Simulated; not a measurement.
# Rh: structure types compared, part 4 of 4

Which of 2 starting structures gives the lowest energy for Rh? Each is relaxed alike.

DFT PBEsol, scalar-relativistic, plane waves, PAW. The steps go on from the part before.

## 8. Relaxing cell and atoms (candidate B)

File input.yaml:

```yaml
crystal:
  lattice:
    - [2.6790411588, 0.0, 0.0]
    - [-1.3395205794, 2.3201177013, 0.0]
    - [0.0, 0.0, 8.712427162]
  atoms:
    - { symbol: Rh, position: [0.0, 0.0, 0.0] }
    - { symbol: Rh, position: [0.3333333333, 0.6666666667, 0.25] }
    - { symbol: Rh, position: [0.0, 0.0, 0.5] }
    - { symbol: Rh, position: [0.6666666667, 0.3333333333, 0.75] }
basis:
  ecutwfc: 420
kpoints:
  mp_grid: { grid: [21, 21, 6] }
hamiltonian:
  xc: pbesol
scf:
  occupations: { method: gaussian, width: 0.1 }
output:
  forces: true
  stress: true
  eigenvalues: true
relax:
  adjacent_minimum: "off"
  f_tol: 0.01
  max_steps: 80
  cell: { stress_tol: 0.05 }
```

Standard output:

```text
Warning: RAYON_NUM_THREADS=1 ignored (pool sized by the plan → 1); use --threads N
Engine: dft, aarch64-unknown-linux-gnu
Pseudopotentials: kind: paw
Pseudopotential: Rh, paw, valence charge 17, recommended cutoff 420 eV (normal), Rh.paw
Functional definition: PBEsol
  exchange = pbesol_x
  correlation = pbesol_c
Crystal: 4 atoms, lattice volume = 54.154 Å³
Basis set: ecut = 420 eV, 1091 PW (Γ), exchange–correlation on 36×36×120 points (8 copies of the dense FFT grid, shifted against one another)
Bands: 41, of which v1, the nominal top of the filled ones, is band 34 counted from 1 (33 counted from 0)
Symmetry: 24 space group operations
Space group: P63/mmc (ITA 194), of the structure as read, at distance tolerance 3.8e-5 Å
k-points: 192 of 2646
Non-local potential: Rh, projectors of the file, l = 0: 3, l = 1: 2, l = 2: 2, l = 3: 1
PAW form: soft (Blöchl's): semilocal exchange-correlation on the pseudo side does not see the compensation charge
PAW frozen core: Rh, regenerated for the run's functional, and the local potential with it (the file was generated under x = pbe(κ = 0.804, μ = 0.2195149727645171), c = pbe(β = 0.06672455060314922))
PAW one-centre angular grid: Rh, 590 points (default); XC on 64 Gauss nodes
Initial density: superposition of atomic densities (neutral atoms: chi_scale 0, normalization atom), corrected by the library's trained network
Initial wavefunctions: pseudopotential atomic-orbital guess
Functional: x = pbesol(κ = 0.804, μ = 0.12345679012345678), c = pbesol(β = 0.046)
SCF iter   1: F=—  HF=-25354.928705 eV  |F-HF|=—  |Δ(HF+E_count)|=         —  Δρ=1.14e-2  dr2=5.00e-2  ethr=1.77e-3  ⟨swp⟩=5.8  Hψ=26899  notcnv=0  defer=18
preconditioner: auto → Kerker (q_TF=auto, 2.834 Å⁻¹)  [metal: Δε(μ)=0.005 eV  Ē_g=6.674 eV  σ=0.100 eV  W_gap=0.03  n_scr=24 (ndim 8)  ℏωp=30.3 eV  f_vac=0.000  D(μ)=5.44/eV (n_scr^D=64)]
SCF iter   2: F=—  HF=-25354.920323 eV  |F-HF|=—  |Δ(HF+E_count)|=   8.38e-3  Δρ=5.37e-3  dr2=1.00e-2  ethr=7.36e-5  ⟨swp⟩=2.4  Hψ=12834  notcnv=0  defer=25
SCF iter   3: F=—  HF=-25354.916949 eV  |F-HF|=—  |Δ(HF+E_count)|=   3.37e-3  Δρ=9.16e-4  dr2=1.39e-4  ethr=1.48e-5  ⟨swp⟩=2.0  Hψ=11059  notcnv=0  defer=25
SCF iter   4: F=—  HF=-25354.916965 eV  |F-HF|=—  |Δ(HF+E_count)|=   1.68e-5  Δρ=1.32e-4  dr2=4.99e-6  ethr=2.04e-7  ⟨swp⟩=2.3  Hψ=12677  notcnv=0  defer=25
SCF iter   5: F=—  HF=-25354.916951 eV  |F-HF|=—  |Δ(HF+E_count)|=   1.44e-5  Δρ=2.80e-5  dr2=1.64e-7  ethr=7.34e-9  ⟨swp⟩=2.7  Hψ=12796  notcnv=0  defer=25
SCF iter   6: F=-25354.916951 eV  HF=-25354.916951 eV  |F-HF|=2.03e-9  |Δ(HF+E_count)|=   8.67e-9  Δρ=5.22e-6  dr2=1.16e-8  ethr=1.47e-10  ⟨swp⟩=6.8  Hψ=26260  notcnv=0
SCF 1 converged in 6 iterations: F = -25354.916951 eV  dr2 = 1.16e-8
relax step   1: F+E_penalty+E_count = -25354.91695107 eV  Δ(F+E_penalty+E_count) = +0.000e0 eV  max|allowed force component| = 9.252e-18 eV/Å  Δτ_max = 0.0000 Å  P = -0.281 GPa  Ω = 54.154 Å³  (6 SCF iters, dr2 threshold 1.00e-7 eV, accepted)
Crystal: 4 atoms, lattice volume = 54.053 Å³
Initial density: handed on by an earlier stage of this run
Initial wavefunctions: those handed on with the density
iter 1 solved again at ethr=2.83e-7 eV; its pass at ethr=3.10e-3 eV (dr2=1.92e-4 eV) is discarded
SCF iter   1: F=—  HF=-25354.917343 eV  |F-HF|=—  |Δ(HF+E_count)|=         —  Δρ=7.03e-4  dr2=6.60e-5  ethr=2.83e-7  ⟨swp⟩=2.9  Hψ=35927  notcnv=0
preconditioner: auto → Kerker (q_TF=auto, 2.835 Å⁻¹)  [metal: Δε(μ)=0.010 eV  Ē_g=6.682 eV  σ=0.100 eV  W_gap=0.06  n_scr=24 (ndim 8)  ℏωp=30.3 eV  f_vac=0.000  D(μ)=5.44/eV (n_scr^D=64)]
SCF iter   2: F=—  HF=-25354.917315 eV  |F-HF|=—  |Δ(HF+E_count)|=   2.82e-5  Δρ=3.13e-4  dr2=1.38e-5  ethr=9.70e-8  ⟨swp⟩=1.0  Hψ=7872  notcnv=0
SCF iter   3: F=—  HF=-25354.917312 eV  |F-HF|=—  |Δ(HF+E_count)|=   2.67e-6  Δρ=5.13e-5  dr2=6.59e-7  ethr=2.04e-8  ⟨swp⟩=2.2  Hψ=13790  notcnv=0
iter 4 did not close the SCF: its close was put off for the readings that it lacked (scf_convergence_deferred on its scf_iter line)
SCF iter   4: F=-25354.917312 eV  HF=-25354.917312 eV  |F-HF|=1.06e-8  |Δ(HF+E_count)|=   3.14e-8  Δρ=1.21e-5  dr2=3.30e-8  ethr=9.69e-10  ⟨swp⟩=2.4  Hψ=11056  notcnv=0
iter 5 did not close the SCF: its close was put off for the readings that it lacked (scf_convergence_deferred on its scf_iter line)
SCF iter   5: F=-25354.917312 eV  HF=-25354.917312 eV  |F-HF|=9.57e-10  |Δ(HF+E_count)|=   3.49e-9  Δρ=4.12e-6  dr2=3.76e-9  ethr=4.85e-11  ⟨swp⟩=2.2  Hψ=13674  notcnv=0
SCF iter   6: F=-25354.917312 eV  HF=-25354.917312 eV  |F-HF|=1.86e-10  |Δ(HF+E_count)|=  3.78e-10  Δρ=1.21e-6  dr2=3.50e-10  ethr=5.53e-12  ⟨swp⟩=1.0  Hψ=23098  notcnv=0
the search or the solves at the SCF's close seem to have found levels that the self-consistency loop had missed (the run counts 1). By its estimate they hold under 1e-12 electrons; where the run keeps them, the occupations were computed again with them
SCF 2 converged in 6 iterations: F = -25354.917312 eV  dr2 = 3.50e-10
relax step   2: F+E_penalty+E_count = -25354.91731240 eV  Δ(F+E_penalty+E_count) = -3.613e-4 eV  max|allowed force component| = 2.660e-17 eV/Å  Δτ_max = 0.0000 Å  P = +0.260 GPa  Ω = 54.053 Å³  energy of the carried Pulay correction = +6.101e-5 eV  (6 SCF iters, dr2 threshold 4.00e-7 eV, accepted)
Crystal: 4 atoms, lattice volume = 54.104 Å³
iter 1 solved again at ethr=2.27e-8 eV; its pass at ethr=3.10e-3 eV (dr2=1.54e-5 eV) is discarded
SCF iter   1: F=—  HF=-25354.917382 eV  |F-HF|=—  |Δ(HF+E_count)|=         —  Δρ=1.99e-4  dr2=7.35e-6  ethr=2.27e-8  ⟨swp⟩=3.0  Hψ=34319  notcnv=0
preconditioner: auto → Kerker (q_TF=auto, 2.834 Å⁻¹)  [metal: Δε(μ)=0.006 eV  Ē_g=6.675 eV  σ=0.100 eV  W_gap=0.03  n_scr=24 (ndim 8)  ℏωp=30.3 eV  f_vac=0.000  D(μ)=5.45/eV (n_scr^D=64)]
SCF iter   2: F=—  HF=-25354.917364 eV  |F-HF|=—  |Δ(HF+E_count)|=   1.79e-5  Δρ=9.15e-5  dr2=1.61e-6  ethr=1.08e-8  ⟨swp⟩=1.0  Hψ=7969  notcnv=0
iter 3 did not close the SCF: its close was put off for the readings that it lacked (scf_convergence_deferred on its scf_iter line)
SCF iter   3: F=-25354.917364 eV  HF=-25354.917364 eV  |F-HF|=1.78e-8  |Δ(HF+E_count)|=   3.30e-7  Δρ=1.61e-5  dr2=7.46e-8  ethr=2.37e-9  ⟨swp⟩=2.6  Hψ=12262  notcnv=0
iter 4 did not close the SCF: its close was put off for the readings that it lacked (scf_convergence_deferred on its scf_iter line)
SCF iter   4: F=-25354.917364 eV  HF=-25354.917364 eV  |F-HF|=1.48e-9  |Δ(HF+E_count)|=   5.49e-9  Δρ=3.56e-6  dr2=3.60e-9  ethr=1.10e-10  ⟨swp⟩=2.1  Hψ=10479  notcnv=0
iter 5 did not close the SCF: its close was put off for the readings that it lacked (scf_convergence_deferred on its scf_iter line)
SCF iter   5: F=-25354.917364 eV  HF=-25354.917364 eV  |F-HF|=7.64e-11  |Δ(HF+E_count)|=  5.97e-10  Δρ=1.28e-6  dr2=4.00e-10  ethr=5.30e-12  ⟨swp⟩=2.7  Hψ=13706  notcnv=0
SCF iter   6: F=-25354.917364 eV  HF=-25354.917364 eV  |F-HF|=2.55e-11  |Δ(HF+E_count)|=  1.82e-11  Δρ=3.90e-7  dr2=4.37e-11  ethr=1.00e-12  ⟨swp⟩=1.0  Hψ=23036  notcnv=0
SCF 3 converged in 6 iterations: F = -25354.917364 eV  dr2 = 4.37e-11
relax step   3: F+E_penalty+E_count = -25354.91736356 eV  Δ(F+E_penalty+E_count) = -5.116e-5 eV  max|allowed force component| = 2.776e-17 eV/Å  Δτ_max = 0.0000 Å  P = -0.019 GPa  Ω = 54.104 Å³  energy of the carried Pulay correction = +3.021e-5 eV  (6 SCF iters, dr2 threshold 3.73e-7 eV, accepted)
Initial wavefunctions: pseudopotential atomic-orbital guess (no wavefunctions were taken with the density)
iter 1 solved again at ethr=4.95e-8 eV; its pass at ethr=3.10e-3 eV (dr2=3.37e-5 eV) is discarded
SCF iter   1: F=—  HF=-25354.917353 eV  |F-HF|=—  |Δ(HF+E_count)|=         —  Δρ=4.04e-6  dr2=1.15e-9  ethr=4.95e-8  ⟨swp⟩=3.2  Hψ=45779  notcnv=0
eigensolver tolerance schedule: the retry pair's looser diagonalisation over-reported the residual by 29292.02 of it (diagonalisation noise at 0.88 of the residual, at the tolerance the schedule requests for it); recorded, not acted on — ethr = c·dr2/N_el stays at c = 1.0e-1
preconditioner: auto → Kerker (q_TF=auto, 2.834 Å⁻¹)  [metal: Δε(μ)=0.006 eV  Ē_g=6.675 eV  σ=0.100 eV  W_gap=0.04  n_scr=24 (ndim 8)  ℏωp=30.3 eV  f_vac=0.000  D(μ)=5.45/eV (n_scr^D=64)]
SCF iter   2: F=—  HF=-25354.917336 eV  |F-HF|=—  |Δ(HF+E_count)|=   1.70e-5  Δρ=2.44e-6  dr2=5.46e-10  ethr=1.69e-12  ⟨swp⟩=3.5  Hψ=21354  notcnv=0
SCF iter   3: F=—  HF=-25354.917336 eV  |F-HF|=—  |Δ(HF+E_count)|=  2.44e-10  Δρ=9.97e-7  dr2=7.09e-11  ethr=1.00e-12  ⟨swp⟩=1.0  Hψ=7872  notcnv=0
iter 4 did not close the SCF: its close was put off for the readings that it lacked (scf_convergence_deferred on its scf_iter line)
SCF iter   4: F=-25354.917336 eV  HF=-25354.917336 eV  |F-HF|=3.64e-12  |Δ(HF+E_count)|=  7.28e-11  Δρ=1.69e-7  dr2=3.29e-12  ethr=1.00e-12  ⟨swp⟩=1.0  Hψ=7872  notcnv=0
iter 5 did not close the SCF: its close was put off for the readings that it lacked (scf_convergence_deferred on its scf_iter line)
SCF iter   5: F=-25354.917336 eV  HF=-25354.917336 eV  |F-HF|=3.64e-12  |Δ(HF+E_count)|=  1.09e-11  Δρ=3.33e-8  dr2=2.13e-13  ethr=1.00e-12  ⟨swp⟩=1.0  Hψ=7872  notcnv=0
iter 6 did not close the SCF: its close was put off for the readings that it lacked (scf_convergence_deferred on its scf_iter line)
SCF iter   6: F=-25354.917336 eV  HF=-25354.917336 eV  |F-HF|=3.64e-12  |Δ(HF+E_count)|=    0.00e0  Δρ=8.11e-9  dr2=3.38e-14  ethr=1.00e-12  ⟨swp⟩=1.0  Hψ=7872  notcnv=0
iter 7 did not close the SCF: its close was put off for the readings that it lacked (scf_convergence_deferred on its scf_iter line)
SCF iter   7: F=-25354.917336 eV  HF=-25354.917336 eV  |F-HF|=7.28e-12  |Δ(HF+E_count)|=  3.64e-12  Δρ=3.14e-9  dr2=2.66e-15  ethr=1.00e-12  ⟨swp⟩=1.0  Hψ=7872  notcnv=0
SCF iter   8: F=-25354.917336 eV  HF=-25354.917336 eV  |F-HF|=7.28e-12  |Δ(HF+E_count)|=  7.28e-12  Δρ=1.32e-9  dr2=4.93e-16  ethr=1.00e-12  ⟨swp⟩=1.0  Hψ=16522  notcnv=0
SCF 4 converged in 8 iterations: F = -25354.917336 eV  dr2 = 4.93e-16
relax step   4: F+E_penalty+E_count = -25354.91733567 eV  Δ(F+E_penalty+E_count) = +2.789e-5 eV  max|allowed force component| = 3.701e-17 eV/Å  Δτ_max = 0.0000 Å  P = -0.020 GPa  Ω = 54.104 Å³  stress off target by 2.56e-2 GPa  SCF on the basis re-selected at this cell (its energy is not comparable with the rows above)  (8 SCF iters)
basis re-selected at this cell: Δ(F+E_penalty+E_count) = +2.789e-5 eV, ΔP = -0.000 GPa vs the last step (what re-selecting the basis moved, of the pressure what is left beyond the Pulay correction that the steps carried, after the strain that the cell walked since its last selection, with what the two solves' SCF thresholds leave and, on support functions, any second-order correction that the steps lacked; it is no measure of the basis error at this ecutwfc). This SCF's stress stands 2.56e-2 GPa from its target on what of the cell is left free (relax.cell.stress_tol is 5.00e-2 GPa) and its largest allowed force component is 3.70e-17 eV/Å (relax.f_tol is 1.00e-2 eV/Å): within both
SCF converged after 8 iterations
Free energy (F): -25354.917336 eV
Harris-Foulkes:  -25354.917336 eV  (|F-HF|=7.28e-12)
Internal energy: -25354.890082 eV  (E = F + TS)
E sigma→0 (E₀):  -25354.903709 eV
Entropy (-TS):   -0.027253 eV (-6.813 meV/atom)
Fermi energy:    22.747922 eV
--- Per-component energies (eV) ---
  E_band       = -321.846378
  E_kinetic    = 2294.857135
  E_local      = -6174.322256  (includes V_loc(G=0)·N_el)
  E_nonlocal   = 1425.234569
  E_hartree    = 2165.908788
  E_xc         = -883.299350
  E_vxc        = -1113.000137  (∫ρ·V_xc dr)
  E_paw        = -14095.256173  (= ΣΔE_a)
  E_vpaw       = -1086.436444  (= ΣTr[D̂ρ^β])
  E_aug_tail   = 0.003181  (compensation charges beyond the density's cutoff)
  E_ewald      = -10089.120776
  E_core_change = 1.104799  (= ΣΔE_core)
  E_smearing   = -0.027253  (= −TS)
  E_closure    = -0.000000  (closes the sum)
  Σ components = -25354.917336   (vs F -25354.917336, Δ=0.00e0)
--- Forces (eV/Å), atoms counted from 1 ---
  atom   1  Rh    -0.00000000    -0.00000000     0.00000000
  atom   2  Rh     0.00000000    -0.00000000     0.00000000
  atom   3  Rh    -0.00000000     0.00000000     0.00000000
  atom   4  Rh     0.00000000     0.00000000    -0.00000000
  max |Σ_I F_I| component: 4.21e-30 eV/Å
--- Stress (GPa, compression-positive) ---
       -0.016500       0.000000       0.000000
        0.000000      -0.016500       0.000000
        0.000000       0.000000      -0.025579
  P = ⅓ Tr σ = -0.0195 GPa (-0.195 kbar)
--- Band table (eV; the first three rows and the last of 192) ---
  k-point 0: bands = ["-56.1434", "-56.0909", "-56.0721", "-56.0192", "-24.3937", "-24.0131", "-24.0040", "-23.7180", "-23.7180", "-23.6746", "-23.6746", "-23.6508", "-23.6508", "-23.6095", "-23.6069", "-23.6069", "14.5397", "16.3538", "16.3739", "16.4070", "19.4007", "19.4399", "19.4692", "19.4692", "19.5150", "19.5150", "19.5424", "19.9088", "19.9088", "20.0236", "20.0236", "21.2530", "21.2530", "21.8579", "21.8579", "22.3872", "22.3872", "23.1859", "23.1859", "23.3560", "31.4552"]
  k-point 1: bands = ["-56.1413", "-56.1000", "-56.0631", "-56.0213", "-24.3808", "-24.1096", "-23.9066", "-23.7162", "-23.7162", "-23.6811", "-23.6811", "-23.6443", "-23.6443", "-23.6233", "-23.6088", "-23.6088", "14.6115", "16.0090", "16.4253", "16.5516", "19.2193", "19.4895", "19.4895", "19.5116", "19.5389", "19.5389", "19.8740", "19.8740", "19.9042", "19.9843", "19.9843", "21.3010", "21.3010", "21.8168", "21.8168", "22.4548", "22.4548", "23.0832", "23.1397", "23.1397", "31.8044"]
  k-point 2: bands = ["-56.1353", "-56.1135", "-56.0494", "-56.0273", "-24.3428", "-24.2028", "-23.8108", "-23.7110", "-23.7110", "-23.6922", "-23.6922", "-23.6638", "-23.6330", "-23.6330", "-23.6141", "-23.6141", "14.8219", "15.5716", "16.4752", "16.5858", "19.2203", "19.4274", "19.5462", "19.5462", "19.5991", "19.5991", "19.7979", "19.7979", "19.8871", "19.8871", "20.6400", "21.4221", "21.4221", "21.7125", "21.7125", "22.3926", "22.6209", "22.6209", "23.0102", "23.0102", "32.7223"]
  k-point 191: bands = ["-56.0000", "-56.0000", "-55.9813", "-55.9813", "-24.2073", "-24.2073", "-24.1822", "-24.1822", "-24.0666", "-24.0666", "-24.0542", "-24.0542", "-23.8162", "-23.8162", "-23.8082", "-23.8082", "17.3776", "17.3776", "17.9878", "17.9878", "18.3347", "18.3347", "18.5289", "18.5289", "19.4536", "19.4536", "19.4690", "19.4690", "20.9052", "20.9052", "21.6287", "21.6287", "22.8714", "22.8714", "23.1288", "23.1288", "29.6569", "29.6569", "29.8394", "29.8394", "30.5710"]
--- Relaxed structure (3 steps of the walk, 3 accepted, 1 SCFs on fresh bases) ---
  F+E_penalty+E_count = -25354.91733567 eV   max|allowed force component| = 3.701e-17 eV/Å   (the final SCF, on the basis selected at the relaxed cell)
  cell:  # Å, volume = 54.1042 Å³
    - [2.675668542463833, -2.5457189526845512e-33, 1.2728594763422758e-33]
    - [-1.3378342712319164, 2.3171969298805615, 1.4894640937624974e-20]
    - [3.548080339547163e-33, 5.593184957830347e-20, 8.726417879488343]
  atoms:
    - { symbol: Rh, position: [2.4437876296127984e-35, -2.993980842678653e-35, -3.453992190867577e-36] }
    - { symbol: Rh, position: [0.33333333333333326, 0.6666666666666666, 0.25] }
    - { symbol: Rh, position: [1.6550960459577808e-35, -3.159728815010309e-35, 0.5] }
    - { symbol: Rh, position: [0.6666666666666667, 0.33333333333333326, 0.7500000000000001] }
```

It took 92 s on 1 thread of an Arm CPU, shared host; peak memory 0.54 GiB.

The steps of the relaxation:

| step | energy from step 1 (eV/cell) | largest force component (eV/Å) | pressure (GPa) | volume (Å³) |
| --- | --- | --- | --- | --- |
| 1 | 0.0000 | 0.0000 | -0.28 | 54.15 |
| 2 | -0.0004 | 0.0000 | 0.26 | 54.05 |
| 3 | -0.0004 | 0.0000 | -0.02 | 54.10 |
| 4 | -0.0004 | 0.0000 | -0.02 | 54.10 |

Step 1 is the start. Step 4 repeats the geometry before it on a plane-wave basis chosen anew for that cell, so its energy need not be comparable with the rows above.

|  | before | after | change |
| --- | --- | --- | --- |
| a (Å) | 2.679 | 2.676 | -0.1 % |
| b (Å) | 2.679 | 2.676 | -0.1 % |
| c (Å) | 8.712 | 8.726 | +0.2 % |
| volume (Å³/atom) | 13.54 | 13.53 | -0.1 % |
| shortest distance (Å) | 2.671 | 2.673 | +0.1 % |
| space group (0.01 Å) | P6_3/mmc | P6_3/mmc | same |

Forces and stress were held to the start's 24 operations: a distortion of lower symmetry was not tested.

## 9. Results

This closing draws on all 4 parts.

| candidate | start | space group at the end | atoms | volume (Å³/atom) | energy above the lowest (meV/atom) | gap on the mesh (eV) |
| --- | --- | --- | --- | --- | --- | --- |
| A | structure listed in a database for this formula (Fm-3m, No. 225) | Fm-3m | 1 | 13.50 | 0.0 | 0.00 |
| B | structure listed in a database for this formula (P6_3/mmc, No. 194) | P6_3/mmc | 4 | 13.53 | 21.0 | 0.00 |

**Reading.** The lowest is A, in Fm-3m; B follows 21 meV/atom higher. The ranking holds among these candidates alone.
